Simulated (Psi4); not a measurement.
**HF/3-21G run of BrCl (bromine chloride)**

Aim: the vertical electron affinity of BrCl (bromine chloride) at HF/3-21G, from 2 runs. 

Program for the calculation: Psi4 1.11.

2 further runs of the same task are left out: 2 set aside as unsound or not needed.

**Experimental background.**

NIST CCCBDB quotes, for the gas: dipole moment 0.52 D.

The results are compared with them further down.

**1. Starting point**

BrCl has 2 atoms, charge 0, and is taken as a singlet. SMILES: `ClBr`. Geometry: the measured bond length.

Bond lengths: Cl1–Br2 2.136 Å.

**2. Energy and gradient at HF/3-21G**

job.inp

```
memory 1600 mb

molecule geom {
  0 1
  Cl     0.000000     0.000000     0.000000
  Br     0.000000     0.000000     2.136065
  symmetry c1
}

set {
  basis         3-21G
  puream        true
  e_convergence 1e-09
  d_convergence 1e-08
  scf_type      pk
}

E, wfn = gradient('hf', return_wfn=True)
```

Run with:

```console
$ psi4 -i job.inp -o job.out -n 1
```

job.out, cut to the lines that bear on the results:

```text
[...]
  Running in c1 symmetry.
[...]
  Nuclear repulsion =  147.402087646513593
[...]
  Multiplicity = 1
[...]
  Nalpha       = 26
  Nbeta        = 26
[...]
    Number of basis functions: 35
[...]
   @RHF iter   1: -3017.26270016195986   -1.60177e+00   8.61168e-03 ADIIS/DIIS
[...]
   @RHF iter   9: -3017.30231458172693    1.81899e-12   1.66528e-09 DIIS
[...]
    Orbital Energies [Eh]
    ---------------------
    Doubly Occupied:
       1A   -486.840730     2A   -104.148470     3A    -64.848917
       4A    -58.037580     5A    -58.034849     6A    -58.034849
       7A    -10.544657     8A     -9.843245     9A     -8.008673
      10A     -8.002713    11A     -8.002713    12A     -7.428235
      13A     -7.411805    14A     -7.411805    15A     -3.158015
      16A     -3.151411    17A     -3.151411    18A     -3.133139
      19A     -3.133139    20A     -1.181036    21A     -0.975831
      22A     -0.548226    23A     -0.543459    24A     -0.543459
      25A     -0.425585    26A     -0.425585
[...]
  @RHF Final Energy: -3017.30231458172693
   => Energetics <=
    Nuclear Repulsion Energy =            147.4020876465135927
    One-Electron Energy =               -4495.4697266691428013
    Two-Electron Energy =                1330.7653244409020772
    Total Energy =                      -3017.3023145817269324
[...]
 Multipole Moments:
 ------------------------------------------------------------------------------------
     Multipole            Electronic (a.u.)      Nuclear  (a.u.)        Total (a.u.)
 ------------------------------------------------------------------------------------
 L = 1.  Multiply by 2.5417464519 to convert [e a0] to [Debye]
 Dipole X            :          0.0000000            0.0000000            0.0000000
 Dipole Y            :         -0.0000000            0.0000000           -0.0000000
 Dipole Z            :          4.6202186           -4.1717849            0.4484337
 Magnitude           :                                                    0.4484337
[...]
  -Total Gradient:
     Atom            X                  Y                   Z
    ------   -----------------  -----------------  -----------------
       1       -0.000000000000    -0.000000000000     0.076602862854
       2        0.000000000000     0.000000000000    -0.076602862905
[...]
```

Wall time 4.2 s (1 thread of AMD EPYC 7R43 (Zen 3), shared host); peak memory 0.19 GiB.

**3. The doublet anion**

brcl.py

```python
import psi4

psi4.set_memory(1600000000)
psi4.set_num_threads(1)
psi4.core.set_output_file('run.log', False)

molecule = psi4.geometry("""
-1 2
Cl     0.000000     0.000000     0.000000
Br     0.000000     0.000000     2.136065
symmetry c1
""")

options = {'basis': '3-21G', 'reference': 'uhf', 'puream': True, 'e_convergence': 1e-09, 'd_convergence': 1e-08, 'scf_type': 'pk', 'maxiter': 100}
psi4.set_options(options)

e, wfn = psi4.gradient("hf", return_wfn=True)
print('gradient / Eh bohr^-1')
print(e.np.round(6))
print(f'energy = {wfn.energy():.10f} Eh')
for k, v in sorted(psi4.core.scalar_variables().items()):
    print(f'{k:45s} {v:18.10f}')
```

Run with:

```console
$ python brcl.py
```

run.log:

```text
[...]
  Running in c1 symmetry.
[...]
  Nuclear repulsion =  147.402087646513593
[...]
  Multiplicity = 2
[...]
  Nalpha       = 27
  Nbeta        = 26
[...]
    Number of basis functions: 35
[...]
   @UHF iter   1: -3017.23124251823583   -1.57031e+00   1.14829e-02 DIIS/ADIIS
[...]
   @UHF iter  11: -3017.31472399535551    1.36424e-12   2.01418e-09 DIIS
[...]
   @S^2 Observed:                7.535656802E-01
[...]
    Orbital Energies [Eh]
    ---------------------
    Alpha Occupied:
       1A   -486.504173     2A   -103.820245     3A    -64.514046
       4A    -57.704751     5A    -57.699719     6A    -57.699719
       7A    -10.220250     8A     -9.513774     9A     -7.691934
      10A     -7.677708    11A     -7.677708    12A     -7.099666
      13A     -7.083671    14A     -7.083671    15A     -2.823187
      16A     -2.818612    17A     -2.818612    18A     -2.807457
      19A     -2.807457    20A     -0.898566    21A     -0.714708
      22A     -0.340017    23A     -0.259863    24A     -0.259863
      25A     -0.146295    26A     -0.146295    27A     -0.036025
    Alpha Virtual:
[...]
  @UHF Final Energy: -3017.31472399535551
   => Energetics <=
    Nuclear Repulsion Energy =            147.4020876465135927
    One-Electron Energy =               -4512.1513681162768989
    Two-Electron Energy =                1347.4345564744076000
    Total Energy =                      -3017.3147239953555072
  UHF NO Occupations:
  HONO-2 :   25  A 1.9996659
  HONO-1 :   26  A 1.9988353
[...]
 Multipole Moments:
 ------------------------------------------------------------------------------------
     Multipole            Electronic (a.u.)      Nuclear  (a.u.)        Total (a.u.)
 ------------------------------------------------------------------------------------
 L = 1.  Multiply by 2.5417464519 to convert [e a0] to [Debye]
 Dipole X            :         -0.0000000            0.0000000           -0.0000000
 Dipole Y            :          0.0000000            0.0000000            0.0000000
 Dipole Z            :          5.1395992           -4.1717849            0.9678143
 Magnitude           :                                                    0.9678143
[...]
  -Total Gradient:
     Atom            X                  Y                   Z
    ------   -----------------  -----------------  -----------------
       1        0.000000000000     0.000000000000     0.230537484570
       2       -0.000000000000    -0.000000000000    -0.230537484621
[...]
```

On the terminal:

```text
gradient / Eh bohr^-1
[[ 0.        0.        0.230537]
 [-0.       -0.       -0.230537]]
energy = -3017.3147239954 Eh
CURRENT ENERGY                                  -3017.3147239954
CURRENT REFERENCE ENERGY                        -3017.3147239954
DD SOLVATION ENERGY                                 0.0000000000
HF KINETIC ENERGY                                3026.1298651749
HF POTENTIAL ENERGY                             -6043.4445891702
HF TOTAL ENERGY                                 -3017.3147239954
HF VIRIAL RATIO                                     1.9970869918
NUCLEAR REPULSION ENERGY                          147.4020876465
ONE-ELECTRON ENERGY                             -4512.1513681163
PCM POLARIZATION ENERGY                             0.0000000000
PE ENERGY                                           0.0000000000
SCF ITERATION ENERGY                            -3017.3147239954
SCF ITERATIONS                                     11.0000000000
SCF TOTAL ENERGY                                -3017.3147239954
TWO-ELECTRON ENERGY                              1347.4345564744
```

It took 3.9 s on 1 thread of AMD EPYC 7R43 (Zen 3), shared host; peak memory 0.19 GiB.

**4. What came out**

At HF/3-21G:

| quantity | value |
| --- | --- |
| singlet BrCl: total energy | -3017.30231 Eh |
| singlet BrCl: dipole moment | 1.14 D |
| singlet BrCl: HOMO energy | -11.58 eV |
| singlet BrCl: LUMO energy | 0.29 eV |
| singlet BrCl: HOMO–LUMO gap | 11.87 eV |
| singlet BrCl: largest force on an atom | 3.939 eV/Å |
| doublet anion: total energy | -3017.31472 Eh |
| doublet anion: HOMO energy (highest over α and β) | -0.98 eV |
| doublet anion: LUMO energy (lowest over α and β) | 9.07 eV |
| doublet anion: ⟨S²⟩ | 0.754 |
| doublet anion: largest force on an atom | 11.855 eV/Å |
| vertical electron affinity (to the doublet anion) | 0.338 eV |

In words: At fixed nuclei the extra electron is bound by 0.34 eV (7.8 kcal/mol). The basis has no diffuse functions, so the error can be as large as this value. The largest force (singlet BrCl) is 3.94 eV/Å: the shape isn't a stationary point for this species at this level. At HF/3-21G: The measured dipole moment is 0.52 D (NIST CCCBDB); the computed value is 0.62 D (119 %) too high.
